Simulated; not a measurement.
**CH5GaSeSi: single points with varied inputs**

Aim: run CH5GaSeSi under a spread of inputs, and see what each costs and gives.

The runs use an electronic-structure code, Gaussian basis; the settings change from run to run.

**1. The relaxed structure**

The structure was relaxed beforehand with PBE0-D4 in a triple-zeta def2 set.

SMILES `[SiH3][CH]1[GaH][Se]1`, 9 atoms, charge 0, spin multiplicity 1.

Atoms are counted from 1 here; the program's logs count them from 0.

Bond lengths: Si1–C2 1.851 Å, Si1–H5 1.488 Å, Si1–H6 1.491 Å, Si1–H7 1.489 Å, C2–Ga3 1.939 Å, C2–Se4 2.066 Å, C2–H8 1.088 Å, Ga3–Se4 2.282 Å, Ga3–H9 1.533 Å. Angles: C2–Si1–H5 112.0°, C2–Si1–H6 110.1°, C2–Si1–H7 109.1°, H5–Si1–H6 108.7°, H5–Si1–H7 108.4°, H6–Si1–H7 108.5°, Si1–C2–Ga3 121.5°, Si1–C2–Se4 112.5°, Si1–C2–H8 116.3°, Ga3–C2–Se4 69.4°, Ga3–C2–H8 116.6°, Se4–C2–H8 110.2°, C2–Ga3–Se4 57.9°, C2–Ga3–H9 156.6°, Se4–Ga3–H9 145.5°, C2–Se4–Ga3 52.7°.

Coordinates:

```xyz
9

Si   -0.24591    1.14039   -0.72117
C    -0.47132   -0.55863   -0.02258
Ga    0.64233   -1.21527    1.42284
Se    0.93042   -1.89886   -0.73554
H    -0.33553    1.14917   -2.20692
H    -1.28439    2.06046   -0.17445
H     1.09472    1.65522   -0.32892
H    -1.46995   -0.98349   -0.09993
H     1.13962   -1.34898    2.86667
```

**2. SVWN5/STO-3G**

This run has coordinates scaled by 0.92.

in.yaml reads:

```yaml
crystal:
  periodic: [false, false, false]
  atoms:
    - {symbol: Si, position_ang: [-0.226235, 1.049155, -0.663479]}
    - {symbol: C, position_ang: [-0.433611, -0.513940, -0.020771]}
    - {symbol: Ga, position_ang: [0.590940, -1.118049, 1.309013]}
    - {symbol: Se, position_ang: [0.855982, -1.746951, -0.676697]}
    - {symbol: H, position_ang: [-0.308683, 1.057239, -2.030365]}
    - {symbol: H, position_ang: [-1.181640, 1.895623, -0.160498]}
    - {symbol: H, position_ang: [1.007145, 1.522798, -0.302602]}
    - {symbol: H, position_ang: [-1.352351, -0.904814, -0.091936]}
    - {symbol: H, position_ang: [1.048452, -1.241063, 2.637336]}
basis:
  gaussian: {orbitals: STO-3G}
hamiltonian: {xc: {name: SVWN5}}
output: {forces: true}
```

Started as:

```console
$ dft run in.yaml --threads 4 --pin off --events-out ev --progress --plain --max-ram 10444MiB
```

Standard output, shortened:

```text
Functional definition: SVWN5
  name "SVWN5"
  cite "Dirac, Proc. Camb. Phil. Soc. 26, 376 (1930) doi:10.1017/S0305004100016108"
  cite "Slater, Phys. Rev. 81, 385 (1951) doi:10.1103/PhysRev.81.385"
  cite "Vosko, Wilk & Nusair, Can. J. Phys. 58, 1200 (1980) doi:10.1139/p80-159"
[...]
600 factors; integrals over basis functions are off by at most 6.8e-5 eV
[...]
mean field -125050.51449822 eV, -4595.5216455266 hartree, gradient 1.7e-5 eV, S^2 0.000000; 2 other end points of the search recorded, 0 dependent functions left out
[...]
reference -125050.51451985 eV, -4595.5216463213 hartree; 45, 45 occupied and 10, 10 virtual orbitals, 600 factors
Total energy: -125050.51451985 eV, -4595.5216463213 hartree
Atom 0 at    -0.226235     1.049155    -0.663479 Å, force    -0.103333     2.605635    -0.490599 eV/Å
Atom 1 at    -0.433611    -0.513940    -0.020771 Å, force     3.709840    -2.126429     4.106521 eV/Å
Atom 2 at     0.590940    -1.118049     1.309013 Å, force    -0.905601     0.518410    -0.975344 eV/Å
Atom 3 at     0.855982    -1.746951    -0.676697 Å, force     1.727853    -1.784512    -0.025927 eV/Å
Atom 4 at    -0.308683     1.057239    -2.030365 Å, force    -0.167072    -0.025810    -2.444368 eV/Å
Atom 5 at    -1.181640     1.895623    -0.160498 Å, force    -1.618648     1.509497     0.794465 eV/Å
Atom 6 at     1.007145     1.522798    -0.302602 Å, force     2.138293     0.869424     0.528350 eV/Å
Atom 7 at    -1.352351    -0.904814    -0.091936 Å, force    -4.462396    -1.605471    -0.268100 eV/Å
Atom 8 at     1.048452    -1.241063     2.637336 Å, force    -0.318936     0.039255    -1.224997 eV/Å
Dipole moment:    -0.093153     0.022420    -0.070626 e Å
```

Run time: 0.7 s. Hardware: 4 threads of AMD EPYC 7R13, shared host.

Largest force 5.929 eV/Å, dipole 0.57 D.

**3. RPA/def2-SVP**

This run has atoms shaken by 0.08 Å.

in.yaml reads:

```yaml
crystal:
  periodic: [false, false, false]
  atoms:
    - {symbol: Si, position_ang: [-0.191732, 1.104368, -0.696125]}
    - {symbol: C, position_ang: [-0.457321, -0.466551, 0.152357]}
    - {symbol: Ga, position_ang: [0.658893, -1.189665, 1.576055]}
    - {symbol: Se, position_ang: [1.157704, -1.759372, -0.772081]}
    - {symbol: H, position_ang: [-0.303049, 1.109515, -2.333657]}
    - {symbol: H, position_ang: [-1.145801, 2.015978, -0.160274]}
    - {symbol: H, position_ang: [1.110645, 1.776250, -0.380670]}
    - {symbol: H, position_ang: [-1.321255, -0.955800, -0.101339]}
    - {symbol: H, position_ang: [1.214464, -1.308348, 2.716292]}
basis:
  gaussian: {orbitals: def2-SVP}
hamiltonian: {xc: {name: r2SCAN}}
correlation: {method: rpa}
```

The command is unchanged.

Standard output, shortened:

```text
Functional definition: r2SCAN
  name "r2SCAN"
  cite "Furness, Kaplan, Ning, Perdew & Sun, J. Phys. Chem. Lett. 11, 8208 (2020) doi:10.1021/acs.jpclett.0c02405"
  cite "Furness, Kaplan, Ning, Perdew & Sun, J. Phys. Chem. Lett. 11, 9248 (2020) doi:10.1021/acs.jpclett.0c03077"
  parent r2scan
[...]
1197 factors; integrals over basis functions are off by at most 1.2e-3 eV
[...]
mean field -126702.24561711 eV, -4656.2216445622 hartree, gradient 7.0e-6 eV, S^2 0.000000; 1 other end points of the search recorded, 0 dependent functions left out
24 core orbitals not correlated: weight in the atoms' cores, before any rotation towards them, 1.000 or more for the frozen orbitals, at most 0.000 for the correlated occupied ones
reference -126587.76839155 eV, -4652.0146841182 hartree; 21, 21 occupied and 76, 76 virtual orbitals, 1197 factors
Total energy: -126616.04231612 eV, -4653.0537316814 hartree
```

Run time: 3.5 s. Hardware: 4 threads of AMD EPYC 7R13, shared host; peak memory 0.27 GiB.

**4. wPBEh/aug-pcseg-2**

This run has high accuracy.

in.yaml reads:

```yaml
crystal:
  periodic: [false, false, false]
  atoms:
    - {symbol: Si, position_ang: [-0.245907, 1.140386, -0.721173]}
    - {symbol: C, position_ang: [-0.471316, -0.558630, -0.022577]}
    - {symbol: Ga, position_ang: [0.642326, -1.215271, 1.422840]}
    - {symbol: Se, position_ang: [0.930416, -1.898859, -0.735541]}
    - {symbol: H, position_ang: [-0.335525, 1.149173, -2.206919]}
    - {symbol: H, position_ang: [-1.284392, 2.060460, -0.174454]}
    - {symbol: H, position_ang: [1.094723, 1.655216, -0.328915]}
    - {symbol: H, position_ang: [-1.469946, -0.983494, -0.099931]}
    - {symbol: H, position_ang: [1.139622, -1.348981, 2.866669]}
basis:
  gaussian: {orbitals: aug-pcseg-2}
hamiltonian: {xc: {name: wPBEh}}
accuracy: high
```

Same command.

Standard output, shortened:

```text
Functional definition: wPBEh
  name "wPBEh"
  cite "Heyd, Scuseria & Ernzerhof, J. Chem. Phys. 118, 8207 (2003) doi:10.1063/1.1564060"
  cite "Krukau, Vydrov, Izmaylov & Scuseria, J. Chem. Phys. 125, 224106 (2006) doi:10.1063/1.2404663"
  cite "Heyd & Scuseria, J. Chem. Phys. 120, 7274 (2004) doi:10.1063/1.1668634"
  cite "Ernzerhof & Perdew, J. Chem. Phys. 109, 3313 (1998) doi:10.1063/1.476928"
  cite "Perdew, Burke & Ernzerhof, Phys. Rev. Lett. 77, 3865 (1996) doi:10.1103/PhysRevLett.77.3865"
  parent pbe
[...]
4852 factors; integrals over basis functions are off by at most 4.6e-9 eV
236 factors; integrals over basis functions are off by at most 2.2e-9 eV
[...]
mean field -126707.15745435 eV, -4656.4021512514 hartree, gradient 3.5e-8 eV, S^2 0.000000; 0 other end points of the search recorded, 0 dependent functions left out
reference -126707.15746266 eV, -4656.4021515567 hartree; 45, 45 occupied and 284, 284 virtual orbitals, 4852 factors
Total energy: -126707.15746266 eV, -4656.4021515567 hartree
```

It took 29 s on 4 threads of AMD EPYC 7R13, shared host; peak memory 3.8 GiB.

**5. BHLYP/cc-pVTZ-DK**

This run has charge +1, multiplicity 2, atoms shaken by 0.03 Å, D4 dispersion.

in.yaml reads:

```yaml
crystal:
  periodic: [false, false, false]
  atoms:
    - {symbol: Si, position_ang: [-0.238196, 1.153345, -0.768104]}
    - {symbol: C, position_ang: [-0.442404, -0.592344, -0.015832]}
    - {symbol: Ga, position_ang: [0.616063, -1.222746, 1.402868]}
    - {symbol: Se, position_ang: [0.928862, -1.929873, -0.712027]}
    - {symbol: H, position_ang: [-0.330107, 1.148967, -2.230078]}
    - {symbol: H, position_ang: [-1.288562, 2.023787, -0.086238]}
    - {symbol: H, position_ang: [1.102636, 1.659989, -0.294553]}
    - {symbol: H, position_ang: [-1.430246, -0.969719, -0.135125]}
    - {symbol: H, position_ang: [1.136540, -1.310880, 2.843588]}
basis:
  gaussian: {orbitals: cc-pVTZ-DK}
total_charge: 1
magnetization: {spin_polarized: true, initial_magnetization: 1}
hamiltonian: {xc: {name: BHLYP}, dispersion: d4}
output: {forces: true}
```

The command is unchanged.

Standard output, shortened:

```text
Functional definition: BHLYP
  name "BHLYP"
  cite "Becke, J. Chem. Phys. 98, 1372 (1993) doi:10.1063/1.464304"
  cite "Becke, Phys. Rev. A 38, 3098 (1988) doi:10.1103/PhysRevA.38.3098"
  cite "Lee, Yang & Parr, Phys. Rev. B 37, 785 (1988) doi:10.1103/PhysRevB.37.785"
[...]
1709 factors; their error is unknown
[...]
mean field -128018.76472236 eV, -4704.6028293114 hartree, gradient 2.3e-6 eV, S^2 0.756155; 2 other end points of the search recorded, 0 dependent functions left out
[...]
reference -128018.76492072 eV, -4704.6028366012 hartree; 45, 44 occupied and 175, 176 virtual orbitals, 1709 factors
Total energy: -128019.13518820 eV, -4704.6164436798 hartree
Relativity: scalar
Atom 0 at    -0.238196     1.153345    -0.768104 Å, force     0.134962     1.253447     0.989698 eV/Å
Atom 1 at    -0.442404    -0.592344    -0.015832 Å, force     0.541960    -0.128652    -0.340549 eV/Å
Atom 2 at     0.616063    -1.222746     1.402868 Å, force     0.049549     1.020317     3.258033 eV/Å
Atom 3 at     0.928862    -1.929873    -0.712027 Å, force    -0.127473    -0.476202    -2.201046 eV/Å
Atom 4 at    -0.330107     1.148967    -2.230078 Å, force    -0.033544    -0.174149     0.014477 eV/Å
Atom 5 at    -1.288562     2.023787    -0.086238 Å, force     0.518602    -0.726149    -0.493609 eV/Å
Atom 6 at     1.102636     1.659989    -0.294553 Å, force    -0.474628    -0.356054    -0.338390 eV/Å
Atom 7 at    -1.430246    -0.969719    -0.135125 Å, force    -0.538658    -0.304660    -0.375433 eV/Å
Atom 8 at     1.136540    -1.310880     2.843588 Å, force    -0.070771    -0.107898    -0.513182 eV/Å
Dipole moment:    -0.122490    -0.067382     0.235515 e Å
```

Wall time 19 s (4 threads of AMD EPYC 7R13, shared host); peak memory 1.2 GiB.

Largest force 3.414 eV/Å, ⟨S²⟩ 0.756.

**6. CAM-B3LYP/cc-pVTZ**

Options: charge +1, multiplicity 2, a grid of angular degree 11, D3(BJ) with three-body dispersion.

in.yaml reads:

```yaml
crystal:
  periodic: [false, false, false]
  atoms:
    - {symbol: Si, position_ang: [-0.245907, 1.140386, -0.721173]}
    - {symbol: C, position_ang: [-0.471316, -0.558630, -0.022577]}
    - {symbol: Ga, position_ang: [0.642326, -1.215271, 1.422840]}
    - {symbol: Se, position_ang: [0.930416, -1.898859, -0.735541]}
    - {symbol: H, position_ang: [-0.335525, 1.149173, -2.206919]}
    - {symbol: H, position_ang: [-1.284392, 2.060460, -0.174454]}
    - {symbol: H, position_ang: [1.094723, 1.655216, -0.328915]}
    - {symbol: H, position_ang: [-1.469946, -0.983494, -0.099931]}
    - {symbol: H, position_ang: [1.139622, -1.348981, 2.866669]}
basis:
  gaussian: {orbitals: cc-pVTZ, final_grid: {core_spheres: 5, valence_spheres: 4, degree: 11}}
total_charge: 1
magnetization: {spin_polarized: true, initial_magnetization: 1}
hamiltonian: {xc: {name: CAM-B3LYP}, dispersion: d3bjatm}
output: {forces: true}
```

The command is unchanged.

Standard output, shortened:

```text
Functional definition: CAM-B3LYP
  name "CAM-B3LYP"
  cite "Yanai, Tew & Handy, Chem. Phys. Lett. 393, 51 (2004) doi:10.1016/j.cplett.2004.06.011"
  cite "Iikura, Tsuneda, Yanai & Hirao, J. Chem. Phys. 115, 3540 (2001) doi:10.1063/1.1383587"
  cite "Becke, Phys. Rev. A 38, 3098 (1988) doi:10.1103/PhysRevA.38.3098"
  cite "Lee, Yang & Parr, Phys. Rev. B 37, 785 (1988) doi:10.1103/PhysRevB.37.785"
  cite "Vosko, Wilk & Nusair, Can. J. Phys. 58, 1200 (1980) doi:10.1139/p80-159"
[...]
  # Exact exchange under (alpha + beta erf(omega r))/r, Becke's under what is left of 1/r.
[...]
1551 factors; their error is unknown
351 factors; integrals over basis functions are off by at most 1.1e-5 eV
[...]
mean field -126723.67259613 eV, -4657.0090715174 hartree, gradient 1.5e-5 eV, S^2 0.754717; 2 other end points of the search recorded, 0 dependent functions left out
[...]
Total energy: -126723.90317721 eV, -4657.0175452159 hartree
Atom 0 at    -0.245907     1.140386    -0.721173 Å, force     0.094979     1.740052    -0.721743 eV/Å
Atom 1 at    -0.471316    -0.558630    -0.022577 Å, force     0.601240    -1.576966     0.749777 eV/Å
Atom 2 at     0.642326    -1.215271     1.422840 Å, force    -0.431330     1.114649     2.083491 eV/Å
Atom 3 at     0.930416    -1.898859    -0.735541 Å, force    -0.378864    -0.241847    -1.778184 eV/Å
Atom 4 at    -0.335525     1.149173    -2.206919 Å, force     0.047041    -0.276729     0.272467 eV/Å
Atom 5 at    -1.284392     2.060460    -0.174454 Å, force     0.108446    -0.426947     0.098882 eV/Å
Atom 6 at     1.094723     1.655216    -0.328915 Å, force    -0.056780    -0.209282     0.045255 eV/Å
Atom 7 at    -1.469946    -0.983494    -0.099931 Å, force     0.002697    -0.038941    -0.394780 eV/Å
Atom 8 at     1.139622    -1.348981     2.866669 Å, force     0.012571    -0.083990    -0.355166 eV/Å
Dipole moment:    -0.090740    -0.132402     0.327746 e Å
```

It took 17 s on 4 threads of AMD EPYC 7R13, shared host; peak memory 1.7 GiB.

Largest force 2.402 eV/Å, ⟨S²⟩ 0.755.

(Part 1 of 2 ends here.)
